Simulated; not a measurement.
# ScH3Br2: one candidate of a structure search, part 2 of 4

Where does this trial cell of ScH3Br2 go when cell and atoms are let free?

DFT PBE, scalar-relativistic, plane waves, PAW. The steps go on from the part before.

## 3. Rough relaxation on the coarse mesh

input.yaml

```yaml
crystal:
  lattice:
    - [5.93260111, 0.0, 0.0]
    - [-2.96630056, 5.13778327, 0.0]
    - [0.0, 0.0, 3.45492424]
  atoms:
    - { symbol: Sc, position: [0.0, 0.0, 0.0] }
    - { symbol: H, position: [0.5, 0.0, 0.5] }
    - { symbol: H, position: [0.5, 0.5, 0.5] }
    - { symbol: H, position: [0.0, 0.5, 0.5] }
    - { symbol: Br, position: [0.33333333, 0.66666667, 0.0] }
    - { symbol: Br, position: [0.66666667, 0.33333333, 0.0] }
basis:
  ecutwfc: 420
kpoints:
  mp_grid: { grid: [3, 3, 6] }
hamiltonian:
  xc: pbe
scf:
  occupations: { method: gaussian, width: 0.1 }
  lower_state_search: "off"
output:
  forces: true
  stress: true
  eigenvalues: true
relax:
  adjacent_minimum: "off"
  f_tol: 0.04
  max_steps: 70
  cell: { stress_tol: 0.4 }
```

The run is started by

```
> dft run input.yaml --threads 1 --pin off --max-ram 2560MiB --backend cpu --events-out ev --progress --plain --runs-dir out
```

Log:

```text
Warning: RAYON_NUM_THREADS=1 ignored (pool sized by the plan → 1); use --threads N
Engine: dft, x86_64-unknown-linux-gnu
Pseudopotentials: kind: paw
Pseudopotential: Sc, paw, valence charge 11, recommended cutoff 420 eV (normal), Sc.paw
Pseudopotential: H, paw, valence charge 1, recommended cutoff 420 eV (normal), H.paw
Pseudopotential: Br, paw, valence charge 7, recommended cutoff 420 eV (normal), Br.paw
Functional definition: PBE
  parameter kappa = 0.804
  parameter beta = 0.06672455060314922
  exchange = pbe_x(kappa = kappa, mu = beta*pi^2/3)
  correlation = pbe_c(beta = beta)
Crystal: 6 atoms, lattice volume = 105.308 Å³
Basis set: ecut = 420 eV, 2051 PW (Γ), exchange–correlation on 80×80×48 points (8 copies of the dense FFT grid, shifted against one another)
Bands: 20, of which v1, the nominal top of the filled ones, is band 14 counted from 1 (13 counted from 0)
Symmetry: 24 space group operations
Space group: P6/mmm (ITA 191), of the structure as read, at distance tolerance 4.7e-5 Å
k-points: 12 of 54
Non-local potential: Sc, projectors of the file, l = 0: 3, l = 1: 2, l = 2: 3, l = 3: 1
Non-local potential: H, projectors of the file, l = 0: 2, l = 1: 1
Non-local potential: Br, projectors of the file, l = 0: 2, l = 1: 2, l = 2: 2
PAW form: soft (Blöchl's): semilocal exchange-correlation on the pseudo side does not see the compensation charge
PAW one-centre angular grid: Sc, 590 points (default); XC on 64 Gauss nodes
PAW one-centre angular grid: H, 110 points (default); XC on 64 Gauss nodes
PAW one-centre angular grid: Br, 110 points (default); XC on 64 Gauss nodes
Initial density: superposition of atomic densities (neutral atoms: chi_scale 0, normalization atom), corrected by the library's trained network
Initial wavefunctions: pseudopotential atomic-orbital guess
Functional: x = pbe(κ = 0.804, μ = 0.2195149727645171), c = pbe(β = 0.06672455060314922)
SCF iter   1: F=—  HF=-7744.824197 eV  |F-HF|=—  |Δ(HF+E_count)|=         —  Δρ=1.14e-2  dr2=3.05e-1  ethr=1.77e-3  ⟨swp⟩=6.1  Hψ=1143  notcnv=0
preconditioner: auto → Kerker (q_TF=auto, 2.188 Å⁻¹)  [metal: Δε(μ)=0.069 eV  Ē_g=6.550 eV  σ=0.100 eV  W_gap=0.35  n_scr=14 (ndim 8)  ℏωp=16.2 eV  f_vac=0.000  D(μ)=6.19/eV (n_scr^D=68)]
SCF iter   2: F=—  HF=-7744.806775 eV  |F-HF|=—  |Δ(HF+E_count)|=   1.74e-2  Δρ=5.71e-3  dr2=7.59e-2  ethr=1.09e-3  ⟨swp⟩=2.0  Hψ=377  notcnv=0  defer=2
SCF iter   3: F=—  HF=-7744.800625 eV  |F-HF|=—  |Δ(HF+E_count)|=   6.15e-3  Δρ=1.03e-3  dr2=2.13e-3  ethr=2.71e-4  ⟨swp⟩=1.3  Hψ=243  notcnv=0  defer=2
SCF iter   4: F=—  HF=-7744.800635 eV  |F-HF|=—  |Δ(HF+E_count)|=   1.09e-5  Δρ=2.00e-4  dr2=7.22e-5  ethr=7.60e-6  ⟨swp⟩=1.8  Hψ=266  notcnv=0  defer=2
SCF iter   5: F=—  HF=-7744.800644 eV  |F-HF|=—  |Δ(HF+E_count)|=   8.74e-6  Δρ=6.97e-5  dr2=1.33e-5  ethr=2.58e-7  ⟨swp⟩=2.4  Hψ=402  notcnv=0  defer=2
SCF iter   6: F=—  HF=-7744.800645 eV  |F-HF|=—  |Δ(HF+E_count)|=   4.27e-7  Δρ=1.53e-5  dr2=3.49e-7  ethr=4.77e-8  ⟨swp⟩=1.6  Hψ=245  notcnv=0  defer=2
SCF iter   7: F=-7744.800645 eV  HF=-7744.800645 eV  |F-HF|=1.45e-10  |Δ(HF+E_count)|=   9.89e-8  Δρ=3.89e-6  dr2=2.19e-8  ethr=3.57e-10  ⟨swp⟩=7.3  Hψ=1124  notcnv=0
SCF 1 converged in 7 iterations: F = -7744.800645 eV  dr2 = 2.19e-8
relax step   1: F+E_penalty+E_count = -7744.80064477 eV  Δ(F+E_penalty+E_count) = +0.000e0 eV  max|allowed force component| = 6.785e-17 eV/Å  Δτ_max = 0.0000 Å  P = -6.753 GPa  Ω = 105.308 Å³  (7 SCF iters, dr2 threshold 1.00e-7 eV, accepted)
Crystal: 6 atoms, lattice volume = 93.672 Å³
Basis set: ecut = 420 eV, 1835 PW (Γ), exchange–correlation on 80×80×48 points (8 copies of the dense FFT grid, shifted against one another)
Initial density: handed on by an earlier stage of this run
Initial wavefunctions: those handed on with the density
SCF iter   1: F=—  HF=-7745.427776 eV  |F-HF|=—  |Δ(HF+E_count)|=         —  Δρ=2.02e-2  dr2=1.26e0  ethr=3.10e-3  ⟨swp⟩=5.9  Hψ=1060  notcnv=0
preconditioner: auto → none  [insulator: Δε(μ)=0.131 eV  Ē_g=6.862 eV  σ=0.100 eV  W_gap=0.54  n_scr=14 (ndim 8)  ℏωp=17.2 eV  f_vac=0.000  D(μ)=4.93/eV (n_scr^D=44)  ε∞_Penn≈7.3]
SCF iter   2: F=—  HF=-7745.309676 eV  |F-HF|=—  |Δ(HF+E_count)|=   1.18e-1  Δρ=8.01e-3  dr2=1.45e-1  ethr=3.10e-3  ⟨swp⟩=1.0  Hψ=336  notcnv=0
SCF iter   3: F=—  HF=-7745.291982 eV  |F-HF|=—  |Δ(HF+E_count)|=   1.77e-2  Δρ=1.82e-3  dr2=7.46e-3  ethr=5.17e-4  ⟨swp⟩=2.0  Hψ=305  notcnv=0  defer=2
SCF iter   4: F=—  HF=-7745.291672 eV  |F-HF|=—  |Δ(HF+E_count)|=   3.10e-4  Δρ=5.08e-4  dr2=2.45e-4  ethr=2.67e-5  ⟨swp⟩=1.8  Hψ=279  notcnv=0  defer=2
SCF iter   5: F=—  HF=-7745.291785 eV  |F-HF|=—  |Δ(HF+E_count)|=   1.13e-4  Δρ=9.38e-5  dr2=1.31e-5  ethr=8.75e-7  ⟨swp⟩=2.0  Hψ=371  notcnv=0  defer=2
SCF iter   6: F=-7745.291784 eV  HF=-7745.291784 eV  |F-HF|=2.56e-7  |Δ(HF+E_count)|=   8.72e-7  Δρ=2.04e-5  dr2=5.05e-7  ethr=2.14e-9  ⟨swp⟩=6.1  Hψ=1260  notcnv=0
SCF 2 converged in 6 iterations: F = -7745.291784 eV  dr2 = 5.05e-7
relax step   2: F+E_penalty+E_count = -7745.29178386 eV  Δ(F+E_penalty+E_count) = -4.911e-1 eV  max|allowed force component| = 2.483e-16 eV/Å  Δτ_max = 0.0000 Å  P = -4.432 GPa  Ω = 93.672 Å³  energy of the carried Pulay correction = +4.369e-3 eV  (6 SCF iters, dr2 threshold 6.00e-7 eV, accepted)
Crystal: 6 atoms, lattice volume = 84.127 Å³
Basis set: ecut = 420 eV, 1685 PW (Γ), exchange–correlation on 80×80×48 points (8 copies of the dense FFT grid, shifted against one another)
iter 1 solved again at ethr=2.34e-3 eV; its pass at ethr=3.10e-3 eV (dr2=6.54e-1 eV) is discarded
SCF iter   1: F=—  HF=-7745.614468 eV  |F-HF|=—  |Δ(HF+E_count)|=         —  Δρ=1.57e-2  dr2=6.54e-1  ethr=2.34e-3  ⟨swp⟩=1.0  Hψ=1456  notcnv=0
preconditioner: auto → none  [metal: Δε(μ)=0.015 eV  Ē_g=7.540 eV  σ=0.100 eV  W_gap=0.08  n_scr=8 (ndim 8)  ℏωp=18.1 eV  f_vac=0.000  D(μ)=5.91/eV (n_scr^D=56)]
SCF iter   2: F=—  HF=-7745.546043 eV  |F-HF|=—  |Δ(HF+E_count)|=   6.84e-2  Δρ=5.55e-3  dr2=5.82e-2  ethr=2.34e-3  ⟨swp⟩=1.2  Hψ=243  notcnv=0
SCF iter   3: F=—  HF=-7745.537414 eV  |F-HF|=—  |Δ(HF+E_count)|=   8.63e-3  Δρ=1.11e-3  dr2=1.94e-3  ethr=2.08e-4  ⟨swp⟩=2.0  Hψ=379  notcnv=0  defer=3
SCF iter   4: F=—  HF=-7745.537351 eV  |F-HF|=—  |Δ(HF+E_count)|=   6.22e-5  Δρ=2.69e-4  dr2=4.31e-5  ethr=6.92e-6  ⟨swp⟩=1.9  Hψ=296  notcnv=0  defer=3
SCF iter   5: F=—  HF=-7745.537343 eV  |F-HF|=—  |Δ(HF+E_count)|=   8.10e-6  Δρ=5.11e-5  dr2=9.81e-7  ethr=1.54e-7  ⟨swp⟩=2.3  Hψ=390  notcnv=0  defer=3
SCF iter   6: F=-7745.537344 eV  HF=-7745.537344 eV  |F-HF|=1.75e-7  |Δ(HF+E_count)|=   1.09e-6  Δρ=1.53e-5  dr2=2.53e-7  ethr=2.14e-9  ⟨swp⟩=7.9  Hψ=1153  notcnv=0
SCF 3 converged in 6 iterations: F = -7745.537344 eV  dr2 = 2.53e-7
relax step   3: F+E_penalty+E_count = -7745.53734420 eV  Δ(F+E_penalty+E_count) = -2.456e-1 eV  max|allowed force component| = 1.974e-16 eV/Å  Δτ_max = 0.0000 Å  P = -0.778 GPa  Ω = 84.127 Å³  energy of the carried Pulay correction = +8.372e-3 eV  (6 SCF iters, dr2 threshold 6.00e-7 eV, accepted)
Crystal: 6 atoms, lattice volume = 80.367 Å³
Basis set: ecut = 420 eV, 1565 PW (Γ), exchange–correlation on 80×80×48 points (8 copies of the dense FFT grid, shifted against one another)
iter 1 solved again at ethr=3.51e-4 eV; its pass at ethr=3.10e-3 eV (dr2=9.83e-2 eV) is discarded
SCF iter   1: F=—  HF=-7745.648206 eV  |F-HF|=—  |Δ(HF+E_count)|=         —  Δρ=9.47e-3  dr2=9.94e-2  ethr=3.51e-4  ⟨swp⟩=1.0  Hψ=1551  notcnv=0
preconditioner: auto → Resta (q_TF=auto, 2.289 Å⁻¹)  ε∞=6.3  [insulator: Δε(μ)=0.106 eV  Ē_g=8.011 eV  σ=0.100 eV  W_gap=0.53  n_scr=20 (ndim 8)  ℏωp=18.5 eV  f_vac=0.000  D(μ)=3.02/eV (n_scr^D=26)  ε∞_Penn≈6.3]
SCF iter   2: F=—  HF=-7745.631965 eV  |F-HF|=—  |Δ(HF+E_count)|=   1.62e-2  Δρ=4.88e-3  dr2=2.55e-2  ethr=3.51e-4  ⟨swp⟩=1.0  Hψ=240  notcnv=0
preconditioner: auto → Kerker (q_TF=auto, 2.289 Å⁻¹)  [metal: Δε(μ)=0.094 eV  Ē_g=8.011 eV  σ=0.100 eV  W_gap=0.49  n_scr=20 (ndim 8)  ℏωp=18.5 eV  f_vac=0.000  D(μ)=3.23/eV (n_scr^D=26)]
SCF iter   3: F=—  HF=-7745.626933 eV  |F-HF|=—  |Δ(HF+E_count)|=   5.03e-3  Δρ=8.83e-4  dr2=8.36e-4  ethr=9.11e-5  ⟨swp⟩=1.8  Hψ=258  notcnv=0
SCF iter   4: F=—  HF=-7745.626914 eV  |F-HF|=—  |Δ(HF+E_count)|=   1.89e-5  Δρ=1.95e-4  dr2=3.42e-5  ethr=2.99e-6  ⟨swp⟩=2.1  Hψ=305  notcnv=0
SCF iter   5: F=—  HF=-7745.626908 eV  |F-HF|=—  |Δ(HF+E_count)|=   6.77e-6  Δρ=2.79e-5  dr2=7.18e-7  ethr=1.22e-7  ⟨swp⟩=2.4  Hψ=340  notcnv=0
SCF iter   6: F=-7745.626908 eV  HF=-7745.626908 eV  |F-HF|=3.37e-9  |Δ(HF+E_count)|=   1.89e-7  Δρ=5.71e-6  dr2=4.32e-8  ethr=2.14e-9  ⟨swp⟩=6.4  Hψ=1070  notcnv=0
SCF 4 converged in 6 iterations: F = -7745.626908 eV  dr2 = 4.32e-8
relax step   4: F+E_penalty+E_count = -7745.62690777 eV  Δ(F+E_penalty+E_count) = -8.956e-2 eV  max|allowed force component| = 1.789e-16 eV/Å  Δτ_max = 0.0000 Å  P = +1.938 GPa  Ω = 80.367 Å³  energy of the carried Pulay correction = +1.012e-2 eV  (6 SCF iters, dr2 threshold 6.00e-7 eV, accepted)
Crystal: 6 atoms, lattice volume = 81.941 Å³
Basis set: ecut = 420 eV, 1591 PW (Γ), exchange–correlation on 80×80×48 points (8 copies of the dense FFT grid, shifted against one another)
iter 1 solved again at ethr=1.56e-3 eV; its pass at ethr=3.10e-3 eV (dr2=4.36e-1 eV) is discarded
SCF iter   1: F=—  HF=-7745.760248 eV  |F-HF|=—  |Δ(HF+E_count)|=         —  Δρ=1.41e-2  dr2=4.36e-1  ethr=1.56e-3  ⟨swp⟩=1.0  Hψ=1378  notcnv=0
preconditioner: auto → Resta (q_TF=auto, 2.281 Å⁻¹)  ε∞=6.2  [insulator: Δε(μ)=0.182 eV  Ē_g=8.082 eV  σ=0.100 eV  W_gap=0.72  n_scr=20 (ndim 8)  ℏωp=18.3 eV  f_vac=0.000  D(μ)=2.56/eV (n_scr^D=20)  ε∞_Penn≈6.2]
SCF iter   2: F=—  HF=-7745.713366 eV  |F-HF|=—  |Δ(HF+E_count)|=   4.69e-2  Δρ=5.76e-3  dr2=7.78e-2  ethr=1.56e-3  ⟨swp⟩=2.0  Hψ=297  notcnv=0
SCF iter   3: F=—  HF=-7745.704715 eV  |F-HF|=—  |Δ(HF+E_count)|=   8.65e-3  Δρ=1.59e-3  dr2=2.84e-3  ethr=2.78e-4  ⟨swp⟩=1.4  Hψ=267  notcnv=0
SCF iter   4: F=—  HF=-7745.704601 eV  |F-HF|=—  |Δ(HF+E_count)|=   1.14e-4  Δρ=6.62e-4  dr2=8.99e-4  ethr=1.01e-5  ⟨swp⟩=1.8  Hψ=285  notcnv=0  defer=1
SCF iter   5: F=—  HF=-7745.704515 eV  |F-HF|=—  |Δ(HF+E_count)|=   8.56e-5  Δρ=2.01e-4  dr2=9.63e-5  ethr=3.21e-6  ⟨swp⟩=1.2  Hψ=247  notcnv=0  defer=1
SCF iter   6: F=—  HF=-7745.704612 eV  |F-HF|=—  |Δ(HF+E_count)|=   9.68e-5  Δρ=3.87e-5  dr2=3.36e-6  ethr=3.44e-7  ⟨swp⟩=1.3  Hψ=242  notcnv=0  defer=1
SCF iter   7: F=-7745.704612 eV  HF=-7745.704612 eV  |F-HF|=3.46e-9  |Δ(HF+E_count)|=   3.18e-7  Δρ=3.03e-6  dr2=1.04e-8  ethr=2.14e-9  ⟨swp⟩=7.0  Hψ=1105  notcnv=0
SCF 5 converged in 7 iterations: F = -7745.704612 eV  dr2 = 1.04e-8
relax step   5: F+E_penalty+E_count = -7745.70461196 eV  Δ(F+E_penalty+E_count) = -7.770e-2 eV  max|allowed force component| = 2.405e-16 eV/Å  Δτ_max = 0.0000 Å  P = +1.700 GPa  Ω = 81.941 Å³  energy of the carried Pulay correction = +9.479e-3 eV  (7 SCF iters, dr2 threshold 6.00e-7 eV, accepted)
Crystal: 6 atoms, lattice volume = 85.477 Å³
Basis set: ecut = 420 eV, 1687 PW (Γ), exchange–correlation on 80×80×48 points (8 copies of the dense FFT grid, shifted against one another)
iter 1 solved again at ethr=1.06e-3 eV; its pass at ethr=3.10e-3 eV (dr2=2.98e-1 eV) is discarded
SCF iter   1: F=—  HF=-7745.773788 eV  |F-HF|=—  |Δ(HF+E_count)|=         —  Δρ=1.11e-2  dr2=2.98e-1  ethr=1.06e-3  ⟨swp⟩=1.0  Hψ=1400  notcnv=0
preconditioner: auto → Resta (q_TF=auto, 2.265 Å⁻¹)  ε∞=6.2  [insulator: Δε(μ)=0.108 eV  Ē_g=7.853 eV  σ=0.100 eV  W_gap=0.51  n_scr=20 (ndim 8)  ℏωp=18.0 eV  f_vac=0.000  D(μ)=3.65/eV (n_scr^D=26)  ε∞_Penn≈6.2]
SCF iter   2: F=—  HF=-7745.742244 eV  |F-HF|=—  |Δ(HF+E_count)|=   3.15e-2  Δρ=4.81e-3  dr2=6.07e-2  ethr=1.06e-3  ⟨swp⟩=2.0  Hψ=303  notcnv=0
SCF iter   3: F=—  HF=-7745.734706 eV  |F-HF|=—  |Δ(HF+E_count)|=   7.54e-3  Δρ=9.78e-4  dr2=8.68e-4  ethr=2.17e-4  ⟨swp⟩=1.2  Hψ=242  notcnv=0
SCF iter   4: F=—  HF=-7745.734726 eV  |F-HF|=—  |Δ(HF+E_count)|=   1.98e-5  Δρ=2.64e-4  dr2=1.36e-4  ethr=3.10e-6  ⟨swp⟩=2.2  Hψ=347  notcnv=0
SCF iter   5: F=—  HF=-7745.734889 eV  |F-HF|=—  |Δ(HF+E_count)|=   1.63e-4  Δρ=4.28e-5  dr2=2.54e-6  ethr=4.87e-7  ⟨swp⟩=1.4  Hψ=274  notcnv=0
SCF iter   6: F=-7745.734888 eV  HF=-7745.734889 eV  |F-HF|=3.17e-7  |Δ(HF+E_count)|=   3.81e-7  Δρ=1.64e-5  dr2=4.67e-7  ethr=2.14e-9  ⟨swp⟩=7.4  Hψ=1207  notcnv=0
SCF 6 converged in 6 iterations: F = -7745.734888 eV  dr2 = 4.67e-7
relax step   6: F+E_penalty+E_count = -7745.73488824 eV  Δ(F+E_penalty+E_count) = -3.028e-2 eV  max|allowed force component| = 3.886e-16 eV/Å  Δτ_max = 0.0000 Å  P = +0.062 GPa  Ω = 85.477 Å³  energy of the carried Pulay correction = +7.987e-3 eV  (6 SCF iters, dr2 threshold 6.00e-7 eV, accepted)
Basis set: ecut = 420 eV, 1687 PW (Γ), exchange–correlation on 72×72×54 points (8 copies of the dense FFT grid, shifted against one another)
Initial wavefunctions: pseudopotential atomic-orbital guess (no wavefunctions were taken with the density)
iter 1 solved again at ethr=1.38e-7 eV; its pass at ethr=3.10e-3 eV (dr2=3.87e-5 eV) is discarded
SCF iter   1: F=—  HF=-7745.733906 eV  |F-HF|=—  |Δ(HF+E_count)|=         —  Δρ=3.39e-4  dr2=8.21e-6  ethr=1.38e-7  ⟨swp⟩=4.2  Hψ=1978  notcnv=0
preconditioner: auto → Resta (q_TF=auto, 2.265 Å⁻¹)  ε∞=6.5  [insulator: Δε(μ)=0.130 eV  Ē_g=7.658 eV  σ=0.100 eV  W_gap=0.58  n_scr=20 (ndim 8)  ℏωp=18.0 eV  f_vac=0.000  D(μ)=3.34/eV (n_scr^D=26)  ε∞_Penn≈6.5]
SCF iter   2: F=—  HF=-7745.734029 eV  |F-HF|=—  |Δ(HF+E_count)|=   1.24e-4  Δρ=1.78e-4  dr2=2.27e-6  ethr=2.93e-8  ⟨swp⟩=2.0  Hψ=326  notcnv=0
SCF iter   3: F=—  HF=-7745.734088 eV  |F-HF|=—  |Δ(HF+E_count)|=   5.81e-5  Δρ=5.25e-6  dr2=2.19e-8  ethr=8.12e-9  ⟨swp⟩=2.0  Hψ=346  notcnv=0
SCF iter   4: F=—  HF=-7745.734088 eV  |F-HF|=—  |Δ(HF+E_count)|=   1.66e-8  Δρ=2.01e-6  dr2=4.90e-9  ethr=7.81e-11  ⟨swp⟩=2.2  Hψ=339  notcnv=0
iter 5 did not close the SCF: its close was put off for the readings that it lacked (scf_convergence_deferred on its scf_iter line)
SCF iter   5: F=-7745.734088 eV  HF=-7745.734088 eV  |F-HF|=5.28e-11  |Δ(HF+E_count)|=   2.23e-9  Δρ=3.07e-7  dr2=8.72e-11  ethr=1.75e-11  ⟨swp⟩=2.2  Hψ=363  notcnv=0
SCF iter   6: F=-7745.734088 eV  HF=-7745.734088 eV  |F-HF|=1.82e-12  |Δ(HF+E_count)|=  8.28e-11  Δρ=4.66e-8  dr2=2.26e-12  ethr=1.00e-12  ⟨swp⟩=2.3  Hψ=722  notcnv=0
SCF 7 converged in 6 iterations: F = -7745.734088 eV  dr2 = 2.26e-12
relax step   7: F+E_penalty+E_count = -7745.73408756 eV  Δ(F+E_penalty+E_count) = +8.007e-4 eV  max|allowed force component| = 4.749e-16 eV/Å  Δτ_max = 0.0000 Å  P = +0.056 GPa  Ω = 85.477 Å³  stress off target by 1.25e-1 GPa  SCF on the basis re-selected at this cell (its energy is not comparable with the rows above)  (6 SCF iters)
basis re-selected at this cell: Δ(F+E_penalty+E_count) = +8.007e-4 eV, ΔP = -0.006 GPa vs the last step (what re-selecting the basis moved, of the pressure what is left beyond the Pulay correction that the steps carried, after the strain that the cell walked since its last selection, with what the two solves' SCF thresholds leave and, on support functions, any second-order correction that the steps lacked; it is no measure of the basis error at this ecutwfc). The dense FFT grid was sized anew with the basis: this SCF ran on 36×36×27 points, the steps before it on 40×40×24, so part of this shift can come from that change (see relax.cell in the input reference). This SCF's stress stands 1.25e-1 GPa from its target on what of the cell is left free (relax.cell.stress_tol is 4.00e-1 GPa) and its largest allowed force component is 4.75e-16 eV/Å (relax.f_tol is 4.00e-2 eV/Å): within both
SCF converged after 6 iterations
Free energy (F): -7745.734088 eV
Harris-Foulkes:  -7745.734088 eV  (|F-HF|=1.82e-12)
Internal energy: -7745.717390 eV  (E = F + TS)
E sigma→0 (E₀):  -7745.725739 eV
Entropy (-TS):   -0.016698 eV (-2.783 meV/atom)
Fermi energy:    6.974158 eV
--- Per-component energies (eV) ---
  E_band       = -210.736049
  E_kinetic    = 562.020842
  E_local      = -1346.416817  (includes V_loc(G=0)·N_el)
  E_nonlocal   = 226.932299
  E_hartree    = 427.081935
  E_xc         = -656.399818
  E_vxc        = -366.666641  (∫ρ·V_xc dr)
  E_paw        = -5450.206273  (= ΣΔE_a)
  E_vpaw       = -140.766928  (= ΣTr[D̂ρ^β])
  E_aug_tail   = -0.002663  (compensation charges beyond the density's cutoff)
  E_ewald      = -1508.726896
  E_smearing   = -0.016698  (= −TS)
  E_closure    = 0.000000  (closes the sum)
  Σ components = -7745.734088   (vs F -7745.734088, Δ=0.00e0)
--- Forces (eV/Å), atoms counted from 1 ---
  atom   1  Sc     0.00000000     0.00000000     0.00000000
  atom   2  H      0.00000000     0.00000000     0.00000000
  atom   3  H      0.00000000    -0.00000000     0.00000000
  atom   4  H      0.00000000     0.00000000     0.00000000
  atom   5  Br    -0.00000000     0.00000000    -0.00000000
  atom   6  Br     0.00000000    -0.00000000     0.00000000
  max |Σ_I F_I| component: 3.70e-17 eV/Å
--- Stress (GPa, compression-positive) ---
        0.124729       0.000000       0.000000
        0.000000       0.124729      -0.000000
        0.000000      -0.000000      -0.081617
  P = ⅓ Tr σ = 0.0559 GPa (0.559 kbar)
--- Band table (eV; the first three rows and the last of 12) ---
  k-point 0: bands = ["-44.0504", "-22.6544", "-22.6544", "-22.5756", "-10.4389", "-8.1366", "0.0367", "0.0367", "2.7245", "3.3646", "3.7669", "3.7669", "4.7827", "7.6228", "7.8933", "7.8933", "8.0725", "8.0725", "9.2853", "9.2853"]
  k-point 1: bands = ["-44.0499", "-22.6538", "-22.6538", "-22.5829", "-10.3726", "-8.1013", "0.1780", "0.1780", "0.9771", "3.8421", "3.8421", "4.3802", "5.3670", "7.2719", "7.2719", "7.8542", "7.8542", "7.9657", "9.1530", "9.1530"]
  k-point 2: bands = ["-44.0491", "-22.6525", "-22.6525", "-22.5974", "-10.2325", "-8.0290", "-0.4250", "0.5076", "0.5076", "3.6952", "4.0100", "4.0100", "6.1225", "6.1225", "7.4338", "7.4338", "7.4466", "8.4947", "9.0831", "9.0831"]
  k-point 11: bands = ["-44.0486", "-22.6569", "-22.6569", "-22.6043", "-9.1866", "-9.1866", "0.0063", "0.4654", "0.4654", "2.7795", "2.7795", "4.7996", "5.8543", "7.4873", "7.4873", "7.9590", "7.9590", "8.5966", "9.0814", "9.0814"]
--- Relaxed structure (6 steps of the walk, 6 accepted, 1 SCFs on fresh bases) ---
  F+E_penalty+E_count = -7745.73408756 eV   max|allowed force component| = 4.749e-16 eV/Å   (the final SCF, on the basis selected at the relaxed cell)
  cell:  # Å, volume = 85.4774 Å³
    - [5.041876401384675, 2.4533322544697856e-9, -1.4057798547756094e-27]
    - [-2.520938202816986, 4.36639304511373, -2.5019812980552995e-18]
    - [7.5149239446388265e-34, -1.6824679791542009e-18, 3.882722935531832]
  atoms:
    - { symbol: Sc, position: [-1.315993125638681e-34, -1.7076782717053618e-34, -3.096916186547495e-36] }
    - { symbol: H, position: [0.5, 1.1297304901506055e-26, 0.5000000000000001] }
    - { symbol: H, position: [0.5, 0.5000000000000001, 0.5000000000000001] }
    - { symbol: H, position: [9.633053888622736e-20, 0.5000000000000001, 0.5000000000000001] }
    - { symbol: Br, position: [0.3333333333333333, 0.6666666666666667, 1.4925957069001078e-33] }
    - { symbol: Br, position: [0.6666666666666666, 0.3333333333333334, -1.564818079814629e-33] }
```

Run time: 9.3 s. Hardware: 1 thread of AMD EPYC 7B13 (Zen 3), shared host; peak memory 0.42 GiB.

The steps of the relaxation:

| step | energy from step 1 (eV/cell) | largest force component (eV/Å) | pressure (GPa) | volume (Å³) |
| --- | --- | --- | --- | --- |
| 1 | 0.0000 | 0.0000 | -6.75 | 105.31 |
| 2 | -0.4911 | 0.0000 | -4.43 | 93.67 |
| 3 | -0.7367 | 0.0000 | -0.78 | 84.13 |
| 4 | -0.8263 | 0.0000 | 1.94 | 80.37 |
| 5 | -0.9040 | 0.0000 | 1.70 | 81.94 |
| 6 | -0.9342 | 0.0000 | 0.06 | 85.48 |
| 7 | -0.9334 | 0.0000 | 0.06 | 85.48 |

Step 1 is the start. Step 7 repeats the geometry before it on a plane-wave basis chosen anew for that cell, so its energy need not be comparable with the rows above.

|  | before | after | change |
| --- | --- | --- | --- |
| a (Å) | 5.933 | 5.042 | -15.0 % |
| b (Å) | 5.933 | 5.042 | -15.0 % |
| c (Å) | 3.455 | 3.883 | +12.4 % |
| volume (Å³/atom) | 17.55 | 14.25 | -18.8 % |
| shortest distance (Å) | 2.433 | 2.426 | -0.3 % |
| space group (0.01 Å) | P6/mmm | P6/mmm | same |

Forces and stress were held to the start's 24 operations: a distortion of lower symmetry was not tested.

[end of part 2 of 4]
